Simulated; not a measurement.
# Al2O3: debugging inputs

This session on Al2O3 sets out to alter the input in ways that users do by mistake, and trace each outcome to its cause.

Method: DFT r2SCAN, scalar-relativistic, plane waves, PAW.

1 further run of the same task is left out (set aside as unsound or not needed). Runs told in other sessions of the task aren't counted.

## (1) The starting structure

Symmetry: R3m, No. 160, trigonal system. The conventional cell has a = 3.002 Å, b = 3.002 Å, c = 17.300 Å, α = 90.00°, β = 90.00°, γ = 120.00°. Around Al (site symmetry 3m) lie 6 O at 1.96 to 1.98 Å. Around Al (site symmetry 3m) lie 5 O at 1.73 to 1.96 Å. O (site symmetry 3m) has 3 Al at 1.73 Å in its first shell of neighbours. O (site symmetry 3m) has 4 Al at 1.92 to 1.98 Å in its first shell of neighbours. O (site symmetry 3m) is surrounded by 4 Al at 1.96 Å.

As a file:

```xyz
5
Lattice="1.5008 0.8665 5.7667 -1.5008 0.8665 5.7667 0.0000 -1.7330 5.7667" Properties=species:S:1:pos:R:3 pbc="T T T"
Al    0.0000    0.0000   13.9623
Al    0.0000    0.0000    5.3066
O     0.0000    0.0000   16.8128
O     0.0000    0.0000    7.2293
O     0.0000    0.0000    3.3475
```

The structure comes from the Materials Project (structure only); it is used as listed.

## (2) The base run, which the others are set against

Input file input.yaml:

```yaml
crystal:
  lattice:
    - [1.500843248, 0.8665122532, 5.76671378]
    - [-1.500843248, 0.8665122532, 5.76671378]
    - [0.0, -1.7330245065, 5.76671378]
  atoms:
    - { symbol: Al, position: [0.80706128, 0.80706128, 0.80706128] }
    - { symbol: Al, position: [0.30673961, 0.30673961, 0.30673961] }
    - { symbol: O, position: [0.97182741, 0.97182741, 0.97182741] }
    - { symbol: O, position: [0.41787587, 0.41787587, 0.41787587] }
    - { symbol: O, position: [0.19349481, 0.19349481, 0.19349481] }
basis:
  ecutwfc: 500
kpoints:
  mp_grid: { grid: [12, 12, 12] }
hamiltonian:
  xc: r2scan
scf:
  occupations: { method: gaussian, width: 0.02 }
output:
  forces: true
  stress: true
  eigenvalues: true
  populations: true
  write_density: true
  write_potential: true
  elf: true
  volumetric_format: npy
```

It was run beforehand and gave: -558.9561 eV/atom at zero smearing, pressure 0.68 GPa, largest force 0.023 eV/Å, gap on the mesh 5.09 eV, in 8 SCF cycles and 23 s.

Besides its fault, a trial may differ from the base in small things (no populations, a cap on cycles, a coarser mesh, a wider smearing) that keep it short.

## (3) Trial 1: the input is changed

Input file input.yaml:

```yaml
crystal:
  lattice:
    - [1.500843248, 0.8665122532, 5.76671378]
    - [-1.500843248, 0.8665122532, 5.76671378]
    - [0.0, -1.7330245065, 5.76671378]
  atoms:
    - { symbol: Al, position: [0.8148179958, 0.8293664092, 0.808082168] }
    - { symbol: Al, position: [0.3134694777, 0.2734290809, 0.3179462095] }
    - { symbol: O, position: [0.9893619534, 0.9172359114, 0.9902907656] }
    - { symbol: O, position: [0.4485264718, 0.3908686725, 0.4424316441] }
    - { symbol: O, position: [0.2448715624, 0.135162278, 0.2209889597] }
basis:
  ecutwfc: 500
kpoints:
  mp_grid: { grid: [6, 6, 6] }
hamiltonian:
  xc: r2scan
scf:
  occupations: { method: gaussian, width: 0.02 }
output:
  forces: true
  stress: true
  eigenvalues: true
relax:
  adjacent_minimum: "off"
  f_tol: 0.005
  max_steps: 3
  cell: { stress_tol: 0.05 }
```

On the command line:

```bash
dft run input.yaml --threads 1 --pin off --max-ram 2560MiB --backend cpu --events-out ev --progress --plain --runs-dir out
```

Log:

```text
Warning: RAYON_NUM_THREADS=1 ignored (pool sized by the plan → 1); use --threads N
basis.fft_grid_basis auto: the FFT boxes are laid along the combinations [[1, 0, -1], [0, 1, -1], [0, 0, 1]] of the cell's own vectors, 3.002, 3.002 and 6.021 Å long. The dense box has 24×24×45 points. Along the cell's own vectors, as sized, it would have 45×45×45, 3.52 times as many. basis.fft_grid_basis: typed keeps the cell's own vectors: state it where this run's energies or levels are differenced outside the engine with another run's, or held beside a run that keeps those vectors.
Engine: dft, x86_64-unknown-linux-gnu
Pseudopotentials: kind: paw
Pseudopotential: Al, paw, valence charge 3, recommended cutoff 500 eV (meta_gga), Al.paw
Pseudopotential: O, paw, valence charge 6, recommended cutoff 500 eV (meta_gga), O.paw
Functional definition: r2SCAN
  parameter k0 = 0.174
  parameter k1 = 0.065
  parameter a1 = 4.9479
  exchange = r2scan_x(k0 = k0, k1 = k1, a1 = a1)
  correlation = r2scan_c
Crystal: 5 atoms, lattice volume = 44.998 Å³
Basis set: ecut = 500 eV, 1167 PW (Γ), FFT grids on a1−a3, a2−a3, a3, exchange–correlation on 96×96×180 points (64 copies of the dense FFT grid, shifted against one another)
Bands: 17, of which v1, the nominal top of the filled ones, is band 12 counted from 1 (11 counted from 0)
Symmetry: 1 space group operations
Space group: P1 (ITA 1), of the structure as read, at distance tolerance 3.6e-5 Å
k-points: 112 of 216 (time reversal used)
Non-local potential: Al, projectors of the file, l = 0: 2, l = 1: 2, l = 2: 1
Non-local potential: O, projectors of the file, l = 0: 2, l = 1: 2, l = 2: 1
PAW form: soft (Blöchl's): semilocal exchange-correlation on the pseudo side does not see the compensation charge
PAW frozen core: Al, regenerated for the run's functional (the file was generated under x = pbe(κ = 0.804, μ = 0.2195149727645171), c = pbe(β = 0.06672455060314922))
PAW frozen core: O, regenerated for the run's functional (the file was generated under x = pbe(κ = 0.804, μ = 0.2195149727645171), c = pbe(β = 0.06672455060314922))
PAW one-centre angular grid: Al, 302 points (default); XC on 160 Gauss nodes
PAW one-centre angular grid: O, 302 points (default); XC on 160 Gauss nodes
Initial density: superposition of atomic densities (neutral atoms: chi_scale 0, normalization atom), corrected by the library's trained network
Initial wavefunctions: pseudopotential atomic-orbital guess
Functional: x = r2scan, c = r2scan; τ floored in thin density (d = 2e-4 eV/Å³)
SCF iter   1: F=—  HF=-2793.796996 eV  |F-HF|=—  |Δ(HF+E_count)|=         —  Δρ=9.30e-3  dr2=4.36e-2  dr2_τ=3.51e-1  ethr=1.77e-3  ⟨swp⟩=6.4  Hψ=11472  notcnv=0
preconditioner: auto → none  [insulator: Δε(μ)=5.115 eV  Ē_g=18.070 eV  σ=0.020 eV  W_gap=1.00  n_scr=10 (ndim 8)  ℏωp=27.1 eV  f_vac=0.000  D(μ)=0.00/eV (n_scr^D=0)  ε∞_Penn≈3.3]
SCF iter   2: F=—  HF=-2794.029022 eV  |F-HF|=—  |Δ(HF+E_count)|=   2.32e-1  Δρ=6.02e-3  dr2=6.81e-3  dr2_τ=1.56e-3  ethr=1.82e-4  ⟨swp⟩=3.0  Hψ=5020  notcnv=0  defer=112
SCF iter   3: F=—  HF=-2794.028592 eV  |F-HF|=—  |Δ(HF+E_count)|=   4.31e-4  Δρ=2.59e-3  dr2=1.64e-3  dr2_τ=2.35e-4  ethr=2.84e-5  ⟨swp⟩=2.4  Hψ=3278  notcnv=0  defer=112
SCF iter   4: F=—  HF=-2794.028410 eV  |F-HF|=—  |Δ(HF+E_count)|=   1.82e-4  Δρ=1.00e-3  dr2=3.56e-4  dr2_τ=6.48e-5  ethr=6.84e-6  ⟨swp⟩=2.3  Hψ=3367  notcnv=0  defer=112
SCF iter   5: F=—  HF=-2794.028325 eV  |F-HF|=—  |Δ(HF+E_count)|=   8.47e-5  Δρ=1.32e-4  dr2=4.19e-6  dr2_τ=6.11e-7  ethr=1.48e-6  ⟨swp⟩=2.9  Hψ=3046  notcnv=0  defer=112
SCF iter   6: F=—  HF=-2794.028325 eV  |F-HF|=—  |Δ(HF+E_count)|=   4.00e-7  Δρ=5.40e-5  dr2=8.39e-7  dr2_τ=9.87e-8  ethr=1.75e-8  ⟨swp⟩=2.0  Hψ=3024  notcnv=0  defer=112
SCF iter   7: F=-2794.028326 eV  HF=-2794.028326 eV  |F-HF|=6.55e-9  |Δ(HF+E_count)|=   1.43e-7  Δρ=1.79e-5  dr2=7.76e-8  dr2_τ=1.37e-8  ethr=4.17e-10  ⟨swp⟩=8.0  Hψ=10742  notcnv=0
SCF 1 converged in 7 iterations: F = -2794.028326 eV  dr2 = 7.76e-8
relax step   1: F+E_penalty+E_count = -2794.02832553 eV  Δ(F+E_penalty+E_count) = +0.000e0 eV  max|allowed force component| = 2.756e0 eV/Å  Δτ_max = 0.0000 Å  P = +9.055 GPa  Ω = 44.998 Å³  (7 SCF iters, dr2 threshold 1.00e-7 eV, accepted)
Crystal: 5 atoms, lattice volume = 44.690 Å³
Basis set: ecut = 500 eV, 1161 PW (Γ), FFT grids on a1−a3, a2−a3, a3, exchange–correlation on 96×96×180 points (64 copies of the dense FFT grid, shifted against one another)
Initial density: handed on by an earlier stage of this run
Initial wavefunctions: those handed on with the density
iter 1 solved again at ethr=5.86e-4 eV; its pass at ethr=3.10e-3 eV (dr2=1.41e-1 eV) is discarded
SCF iter   1: F=—  HF=-2794.559198 eV  |F-HF|=—  |Δ(HF+E_count)|=         —  Δρ=1.83e-2  dr2=1.42e-1  dr2_τ=1.07e0  ethr=5.86e-4  ⟨swp⟩=1.0  Hψ=12161  notcnv=0
preconditioner: auto → none  [insulator: Δε(μ)=4.993 eV  Ē_g=17.977 eV  σ=0.020 eV  W_gap=1.00  n_scr=10 (ndim 8)  ℏωp=27.2 eV  f_vac=0.000  D(μ)=0.00/eV (n_scr^D=0)  ε∞_Penn≈3.3]
SCF iter   2: F=—  HF=-2794.545455 eV  |F-HF|=—  |Δ(HF+E_count)|=   1.37e-2  Δρ=8.15e-3  dr2=2.26e-2  dr2_τ=3.78e-3  ethr=5.86e-4  ⟨swp⟩=3.0  Hψ=4063  notcnv=0
SCF iter   3: F=—  HF=-2794.541077 eV  |F-HF|=—  |Δ(HF+E_count)|=   4.38e-3  Δρ=4.39e-3  dr2=4.31e-3  dr2_τ=7.49e-4  ethr=9.43e-5  ⟨swp⟩=2.8  Hψ=4487  notcnv=0  defer=112
SCF iter   4: F=—  HF=-2794.541327 eV  |F-HF|=—  |Δ(HF+E_count)|=   2.50e-4  Δρ=1.76e-3  dr2=7.28e-4  dr2_τ=7.08e-5  ethr=1.80e-5  ⟨swp⟩=2.8  Hψ=3350  notcnv=0  defer=112
SCF iter   5: F=—  HF=-2794.541420 eV  |F-HF|=—  |Δ(HF+E_count)|=   9.27e-5  Δρ=5.86e-4  dr2=7.27e-5  dr2_τ=7.90e-6  ethr=3.03e-6  ⟨swp⟩=2.9  Hψ=2817  notcnv=0  defer=112
SCF iter   6: F=—  HF=-2794.541439 eV  |F-HF|=—  |Δ(HF+E_count)|=   1.99e-5  Δρ=2.05e-4  dr2=1.12e-5  dr2_τ=1.85e-6  ethr=3.03e-7  ⟨swp⟩=2.6  Hψ=2898  notcnv=0  defer=112
SCF iter   7: F=-2794.541438 eV  HF=-2794.541438 eV  |F-HF|=5.99e-8  |Δ(HF+E_count)|=   1.70e-6  Δρ=2.83e-5  dr2=1.90e-7  dr2_τ=5.44e-8  ethr=2.08e-9  ⟨swp⟩=7.3  Hψ=10346  notcnv=0
SCF 2 converged in 7 iterations: F = -2794.541438 eV  dr2 = 1.90e-7
relax step   2: F+E_penalty+E_count = -2794.54143767 eV  Δ(F+E_penalty+E_count) = -5.131e-1 eV  max|allowed force component| = 1.722e0 eV/Å  Δτ_max = 0.1309 Å  P = +5.138 GPa  Ω = 44.690 Å³  energy of the carried Pulay correction = +1.623e-4 eV  (7 SCF iters, dr2 threshold 5.00e-7 eV, accepted)
Crystal: 5 atoms, lattice volume = 45.032 Å³
Basis set: ecut = 500 eV, 1173 PW (Γ), FFT grids on a1−a3, a2−a3, a3, exchange–correlation on 96×96×180 points (64 copies of the dense FFT grid, shifted against one another)
iter 1 solved again at ethr=3.67e-4 eV; its pass at ethr=3.10e-3 eV (dr2=8.82e-2 eV) is discarded
SCF iter   1: F=—  HF=-2794.769990 eV  |F-HF|=—  |Δ(HF+E_count)|=         —  Δρ=1.54e-2  dr2=8.87e-2  dr2_τ=4.35e-1  ethr=3.67e-4  ⟨swp⟩=1.0  Hψ=12239  notcnv=0
preconditioner: auto → none  [insulator: Δε(μ)=5.034 eV  Ē_g=17.995 eV  σ=0.020 eV  W_gap=1.00  n_scr=10 (ndim 8)  ℏωp=27.1 eV  f_vac=0.000  D(μ)=0.00/eV (n_scr^D=0)  ε∞_Penn≈3.3]
SCF iter   2: F=—  HF=-2794.770972 eV  |F-HF|=—  |Δ(HF+E_count)|=   9.82e-4  Δρ=6.02e-3  dr2=1.20e-2  dr2_τ=1.42e-3  ethr=3.67e-4  ⟨swp⟩=2.3  Hψ=3398  notcnv=0
SCF iter   3: F=—  HF=-2794.771079 eV  |F-HF|=—  |Δ(HF+E_count)|=   1.07e-4  Δρ=3.87e-3  dr2=4.77e-3  dr2_τ=7.28e-4  ethr=5.01e-5  ⟨swp⟩=2.6  Hψ=3628  notcnv=0
SCF iter   4: F=—  HF=-2794.770285 eV  |F-HF|=—  |Δ(HF+E_count)|=   7.95e-4  Δρ=1.03e-3  dr2=1.53e-4  dr2_τ=2.70e-5  ethr=1.99e-5  ⟨swp⟩=2.4  Hψ=3416  notcnv=0  defer=5
SCF iter   5: F=—  HF=-2794.770339 eV  |F-HF|=—  |Δ(HF+E_count)|=   5.40e-5  Δρ=3.01e-4  dr2=2.24e-5  dr2_τ=3.93e-6  ethr=6.38e-7  ⟨swp⟩=2.1  Hψ=2984  notcnv=0  defer=5
SCF iter   6: F=—  HF=-2794.770342 eV  |F-HF|=—  |Δ(HF+E_count)|=   3.81e-6  Δρ=8.43e-5  dr2=2.43e-6  dr2_τ=3.84e-7  ethr=9.35e-8  ⟨swp⟩=2.0  Hψ=2906  notcnv=0  defer=5
SCF iter   7: F=—  HF=-2794.770342 eV  |F-HF|=—  |Δ(HF+E_count)|=   6.15e-7  Δρ=2.33e-5  dr2=9.43e-8  dr2_τ=1.41e-8  ethr=1.01e-8  ⟨swp⟩=2.3  Hψ=2771  notcnv=0  defer=5
SCF iter   8: F=—  HF=-2794.770342 eV  |F-HF|=—  |Δ(HF+E_count)|=   3.42e-8  Δρ=7.57e-6  dr2=1.28e-8  dr2_τ=2.45e-9  ethr=3.93e-10  ⟨swp⟩=2.0  Hψ=2933  notcnv=0  defer=5
SCF iter   9: F=—  HF=-2794.770342 eV  |F-HF|=—  |Δ(HF+E_count)|=   4.41e-9  Δρ=2.02e-6  dr2=7.58e-10  dr2_τ=2.34e-10  ethr=5.35e-11  ⟨swp⟩=2.0  Hψ=3138  notcnv=0  defer=5
SCF iter  10: F=-2794.770342 eV  HF=-2794.770342 eV  |F-HF|=5.37e-11  |Δ(HF+E_count)|=  6.20e-10  Δρ=5.18e-7  dr2=3.66e-11  dr2_τ=9.07e-12  ethr=1.00e-12  ⟨swp⟩=3.4  Hψ=8132  notcnv=0
SCF 3 converged in 10 iterations: F = -2794.770342 eV  dr2 = 3.66e-11
relax step   3: F+E_penalty+E_count = -2794.77034182 eV  Δ(F+E_penalty+E_count) = -2.289e-1 eV  max|allowed force component| = 4.035e-1 eV/Å  Δτ_max = 0.1251 Å  P = +0.859 GPa  Ω = 45.032 Å³  energy of the carried Pulay correction = -1.802e-5 eV  (10 SCF iters, accepted)
Step failed. What follows is not a result of the run: it is the report of the last solve that finished, which converged after 10 SCF iterations.
Free energy (F): -2794.770342 eV
Harris-Foulkes:  -2794.770342 eV  (|F-HF|=5.37e-11)
Internal energy: -2794.770342 eV  (E = F + TS)
E sigma→0 (E₀):  -2794.770342 eV
Fermi energy:    9.979620 eV
--- Per-component energies (eV) ---
  E_band       = 3.283942
  E_kinetic    = 594.562646
  E_local      = -1038.368416  (includes V_loc(G=0)·N_el)
  E_nonlocal   = 159.732545
  E_hartree    = 386.289769
  E_xc         = -299.856964
  E_vxc        = -388.416569  (∫ρ·V_xc dr)
  E_paw        = -1428.413604  (= ΣΔE_a)
  E_vpaw       = -120.474100  (= ΣTr[D̂ρ^β])
  E_aug_tail   = 0.003312  (compensation charges beyond the density's cutoff)
  E_vtau       = 23.665028  (kinetic-family band-sum trace: ∫τ·v_τ [+ j·A + Jᵃ·Aᵃ] dr)
  E_ewald      = -1168.503590
  E_core_change = -0.216039  (= ΣΔE_core)
  E_smearing   = -0.000000  (= −TS)
  E_closure    = -0.000000  (closes the sum)
  Σ components = -2794.770342   (vs F -2794.770342, Δ=0.00e0)
--- Forces (eV/Å), atoms counted from 1 ---
  atom   1  Al    -0.02426218     0.00093843     0.40336507
  atom   2  Al     0.00624714     0.01016316    -0.12174736
  atom   3  O     -0.02988553     0.00546991     0.28308316
  atom   4  O      0.06557695    -0.04340528    -0.37069385
  atom   5  O     -0.01767184     0.02683305    -0.19486320
  max |Σ_I F_I| component: 8.56e-4 eV/Å
--- Stress (GPa, compression-positive) ---
        2.292522      -0.323023       0.289126
       -0.323019       1.559680      -0.055813
        0.289124      -0.055842      -1.527432
  P = ⅓ Tr σ = 0.7749 GPa (7.749 kbar)
--- Band table (eV; the first three rows and the last of 112) ---
  k-point 0: bands = ["-13.4391", "-11.6603", "-10.4398", "2.3845", "2.8559", "3.3608", "3.3881", "5.5469", "5.5645", "6.4626", "6.4868", "7.4278", "12.5315", "16.1403", "16.1831", "21.0665", "21.1532"]
  k-point 1: bands = ["-13.1736", "-11.5003", "-10.3410", "1.6703", "2.6224", "3.2331", "3.4313", "4.9550", "5.2718", "5.7786", "6.4732", "7.0853", "13.8286", "16.6176", "17.1364", "20.1670", "20.7814"]
  k-point 2: bands = ["-12.5662", "-11.1114", "-10.2268", "0.4521", "2.0050", "2.8265", "2.9492", "4.1659", "4.7899", "5.5511", "6.3773", "6.5184", "15.1421", "16.7126", "18.0290", "20.0581", "20.6451"]
  k-point 111: bands = ["-13.2336", "-12.1988", "-10.0502", "1.2852", "3.3494", "3.3768", "5.3205", "5.5872", "5.6081", "5.6273", "6.4119", "6.4354", "13.9331", "14.8233", "16.1201", "20.9719", "21.0334"]
End of that report.
Error: variable-cell relaxation did not converge after 3 steps: max|allowed force component| = 4.04e-1 eV/Å (threshold 5.0e-3), largest principal stress residual = 2.52e0 GPa on the free part of the cell (threshold 5.0e-2). Raise `relax.max_steps` over both its present limit and 3, loosen the thresholds, or start from a cell closer to the target (`relax.cell.p_target` or `relax.cell.sigma_target`). Where this run's directory can be resumed (`checkpoint.write`), a resume goes on for up to `relax.max_steps` more
```

It took 37 s on 1 thread of Intel Xeon 6975P-C (Granite Rapids), shared host; peak memory 0.54 GiB.

Cause: The run did not converge. The fault is a relaxation cut at too few steps. Forces or stress still stood over their tolerances at the last step allowed. Remedy: more steps.

[end of part 1 of 3]
